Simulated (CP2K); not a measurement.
# AsF3 (arsenic trifluoride) at B3LYP/6-31G(d) (spherical functions)

Aim: the energy change on altering one bond length of AsF3 (arsenic trifluoride) at B3LYP/6-31G* (spherical functions), from 2 runs. 

The calculation is run with CP2K 2026.2.

4 further runs of the same task are left out: 2 that didn't finish, 2 set aside as unsound or not needed.

**The experiment to reproduce.**

NIST CCCBDB quotes, for the gas: dipole moment 2.59 D.

How close the calculation comes is told below.

## (1) Starting point

AsF3 has 4 atoms, charge 0, and is taken as a singlet. SMILES: `F[As](F)F`. The coordinates come from a PBE0-D4/def2-TZVP relaxation.

Bond lengths: F1–As2 1.715 Å, As2–F3 1.715 Å, As2–F4 1.715 Å. Angles: F1–As2–F3 95.9°, F1–As2–F4 95.9°, F3–As2–F4 95.9°.

## (2) A single-point energy at B3LYP/6-31G(d) (spherical functions)

The input, molecule.xyz:

```xyz
4

F     -0.445870     0.395590     1.362650
As    -0.461950    -0.457240    -0.125630
F      1.203970    -0.865930    -0.112740
F     -0.296160     0.927580    -1.124280
```

The input, calc.inp:

```
&GLOBAL
   PROJECT calc
   RUN_TYPE ENERGY
   PRINT_LEVEL MEDIUM
&END

&FORCE_EVAL
   METHOD QS
   &DFT
      BASIS_SET_FILE_NAME ./6_31gs.basis
      POTENTIAL_FILE_NAME POTENTIAL
      ! Quickstep
      &QS
         METHOD GAPW
         EPS_DEFAULT 1.0E-10
      &END
      ! plane-wave cutoff in Ry
      &MGRID
         CUTOFF 280
         REL_CUTOFF 50
         NGRIDS 4
      &END
      &POISSON
         PERIODIC NONE
         POISSON_SOLVER MULTIPOLE
      &END
      &SCF
         SCF_GUESS ATOMIC
         EPS_SCF 1.0E-07
         MAX_SCF 100
         ADDED_MOS 10
         &DIAGONALIZATION
            ALGORITHM STANDARD
         &END
         &MIXING
            METHOD DIRECT_P_MIXING
            ALPHA 0.4
         &END
      &END
      ! exchange and correlation
      &XC
         &XC_FUNCTIONAL
            &HYB_GGA_XC_B3LYP
            &END
         &END
         ! exact exchange
         &HF
            FRACTION 0.2
            &SCREENING
               EPS_SCHWARZ 1.0E-10
            &END
            &MEMORY
               MAX_MEMORY 1050
            &END
         &END
      &END
      ! extra output
      &PRINT
         &MOMENTS
            PERIODIC F
            REFERENCE COM
            MAX_MOMENT 1
         &END
         &MO ON
            ENERGIES T
            OCCUPATION_NUMBERS T
            NDIGITS 6
            &EACH
               QS_SCF 0
            &END
            ADD_LAST NUMERIC
         &END
         &LOWDIN ON
         &END
         &HIRSHFELD OFF
         &END
         &MO_MOLDEN ON
            NDIGITS 8
         &END
      &END
   &END
   ! structure
   &SUBSYS
      ! box in angstrom
      &CELL
         ABC 8.7 8.8 9.5
         PERIODIC NONE
      &END
      &TOPOLOGY
         COORD_FILE_NAME molecule.xyz
         COORD_FILE_FORMAT XYZ
         &CENTER_COORDINATES
         &END
      &END
      &KIND F
         BASIS_SET 6-31Gs
         POTENTIAL ALL
         LEBEDEV_GRID 194
         RADIAL_GRID 100
      &END
      &KIND As
         BASIS_SET 6-31Gs
         POTENTIAL ALL
         LEBEDEV_GRID 194
         RADIAL_GRID 100
      &END
   &END
&END
```

Run with:

```bash
OMP_NUM_THREADS=1 cp2k.psmp -i calc.inp -o calc.out
```

What it wrote, shortened:

```text
CP2K| version string:                                       CP2K version 2026.2
[...]
 GLOBAL| Method name                                                        CP2K
[...]
 GLOBAL| Run type                                                         ENERGY
[...]
 DFT| Spin restricted Kohn-Sham (RKS) calculation                            RKS
 DFT| Multiplicity                                                             1
[...]
 DFT| Charge                                                                   0
[...]
 FUNCTIONAL| HYB_GGA_XC_B3LYP:
[...]
 QS| Method:                                                                GAPW
[...]
 QS| Density cutoff [a.u.]:                                                140.0
[...]
 QS| Relative density cutoff [a.u.]:                                        25.0
[...]
                             - Atoms:                                          4
[...]
                             - Spherical basis functions:                     74
[...]
 Number of electrons:                                                         60
[...]
     1 P_Mix/Diag. 0.40E+00    4.4     0.38104360     -2535.4266926895 -2.54E+03
[...]
    14 DIIS/Diag.  0.33E-06    0.9     0.00000009     -2535.2097059100 -1.36E-12
  *** SCF run converged in    14 steps ***
[...]
  Overlap energy of the core charge distribution:               0.00000249705406
  Self energy of the core charge distribution:               -904.46176182699696
  Core Hamiltonian energy:                                  -1826.60020397693688
  Hartree energy:                                              82.49930620158308
  Exchange-correlation energy:                                -15.57866369766457
  Hartree-Fock Exchange energy:                               -22.32916943537214
[...]
                     Mulliken Population Analysis
 #  Atom  Element  Kind  Atomic population                           Net charge
       1     F        1          9.365017                             -0.365017
       2     As       2         31.905276                              1.094724
       3     F        1          9.364846                             -0.364846
       4     F        1          9.364861                             -0.364861
 # Total charge                             60.000000                  0.000000
[...]
  Dipole moment [Debye]
    X= -0.1574624E+01 Y= -0.1566282E+01 Z= -0.4333431E+00  Total=      2.2628447
 ENERGY| Total FORCE_EVAL ( QS ) energy [hartree]          -2535.209705909950571
[...]
```

Run time: 17 s. Hardware: 1 thread of Arm Neoverse V2, shared host; peak memory 0.47 GiB.

## (3) The distorted shape at the same level

The input, molecule.inp:

```
&global
  project molecule
  run_type ENERGY
  print_level MEDIUM
&end global

&force_eval
  method QS
  &dft
    basis_set_file_name ./6_31gs.basis
    potential_file_name POTENTIAL
    charge 0
    multiplicity 1
    &qs
      method GAPW
      eps_default 1.0E-10
    &end qs
    &mgrid
      cutoff 280
      rel_cutoff 50
      ngrids 4
    &end mgrid
    &poisson
      periodic NONE
      poisson_solver MULTIPOLE
    &end poisson
    &scf
      scf_guess ATOMIC
      eps_scf 1.0E-07
      max_scf 80
      added_mos 3
      &diagonalization
        algorithm STANDARD
      &end diagonalization
      &mixing
        method DIRECT_P_MIXING
        alpha 0.4
      &end mixing
    &end scf
    &xc
      &xc_functional
        &hyb_gga_xc_b3lyp
        &end hyb_gga_xc_b3lyp
      &end xc_functional
      &hf
        fraction 0.2
        &screening
          eps_schwarz 1.0E-10
          screen_on_initial_p F
        &end screening
        &interaction_potential
          potential_type COULOMB
        &end interaction_potential
        &memory
          max_memory 1050
        &end memory
      &end hf
    &end xc
    &print
      &moments
        periodic F
        reference COM
        max_moment 1
      &end moments
      &mo ON
        energies T
        occupation_numbers T
        ndigits 6
        &each
          qs_scf 0
        &end each
        add_last NUMERIC
      &end mo
      &lowdin ON
      &end lowdin
      &hirshfeld OFF
      &end hirshfeld
    &end print
  &end dft
  &subsys
    &cell
      abc [angstrom] 8.7 8.8 9.7
      periodic NONE
    &end cell
    &coord
      F      3.535532     4.892692     6.205088
      As     3.517040     3.911935     4.493562
      F      5.182960     3.503245     4.506452
      F      3.682830     5.296755     3.494912
    &end coord
    &kind F
      basis_set 6-31Gs
      potential ALL
      lebedev_grid 194
      radial_grid 100
    &end kind
    &kind As
      basis_set 6-31Gs
      potential ALL
      lebedev_grid 194
      radial_grid 100
    &end kind
  &end subsys
&end force_eval
```

Run with:

```bash
OMP_NUM_THREADS=1 cp2k.psmp -i molecule.inp > molecule.out 2>&1
```

What it wrote, shortened:

```text
CP2K| version string:                                       CP2K version 2026.2
[...]
 GLOBAL| Method name                                                        CP2K
[...]
 GLOBAL| Run type                                                         ENERGY
[...]
 DFT| Spin restricted Kohn-Sham (RKS) calculation                            RKS
 DFT| Multiplicity                                                             1
[...]
 DFT| Charge                                                                   0
[...]
 FUNCTIONAL| HYB_GGA_XC_B3LYP:
[...]
 QS| Method:                                                                GAPW
[...]
 QS| Density cutoff [a.u.]:                                                140.0
[...]
 QS| Relative density cutoff [a.u.]:                                        25.0
[...]
                             - Atoms:                                          4
[...]
                             - Spherical basis functions:                     74
[...]
 Number of electrons:                                                         60
[...]
     1 P_Mix/Diag. 0.40E+00    4.4     0.41100324     -2535.2405165347 -2.54E+03
[...]
    16 DIIS/Diag.  0.97E-07    0.9     0.00000002     -2535.1896208102  2.73E-12
  *** SCF run converged in    16 steps ***
[...]
  Overlap energy of the core charge distribution:               0.00000166796832
  Self energy of the core charge distribution:               -904.46176182699696
  Core Hamiltonian energy:                                  -1826.80436809797720
  Hartree energy:                                              82.72916100783016
  Exchange-correlation energy:                                -15.55266063367638
  Hartree-Fock Exchange energy:                               -22.31061880727689
[...]
                     Mulliken Population Analysis
 #  Atom  Element  Kind  Atomic population                           Net charge
       1     F        1          9.407020                             -0.407020
       2     As       2         31.893964                              1.106036
       3     F        1          9.349504                             -0.349504
       4     F        1          9.349511                             -0.349511
 # Total charge                             60.000000                  0.000000
[...]
 ENERGY| Total FORCE_EVAL ( QS ) energy [hartree]          -2535.189620810158885
[...]
```

It took 19 s on 1 thread of Arm Neoverse V2, shared host; peak memory 0.48 GiB.

## (4) What came out

At B3LYP/6-31G* (spherical functions):

```
                                                          quantity           value
                                         first shape: total energy  -2535.20971 Eh
                                        first shape: dipole moment          2.26 D
                                          first shape: HOMO energy        -9.25 eV
                                          first shape: LUMO energy        -0.78 eV
                                        first shape: HOMO–LUMO gap         8.47 eV
                                     distorted shape: total energy  -2535.18962 Eh
                                    distorted shape: dipole moment          3.02 D
                                      distorted shape: HOMO energy        -9.36 eV
                                      distorted shape: LUMO energy        -1.87 eV
                                    distorted shape: HOMO–LUMO gap         7.49 eV
energy change with the F1–As2 bond stretched from 1.715 to 1.973 Å        0.547 eV
```

With the F1–As2 bond stretched from 1.715 to 1.973 Å the energy rises by 0.55 eV (12.6 kcal/mol). The first shape isn't relaxed at this level, so the change isn't measured from a minimum. The measured dipole moment is 2.59 D (NIST CCCBDB); the computed value is 0.33 D (13 %) too low.
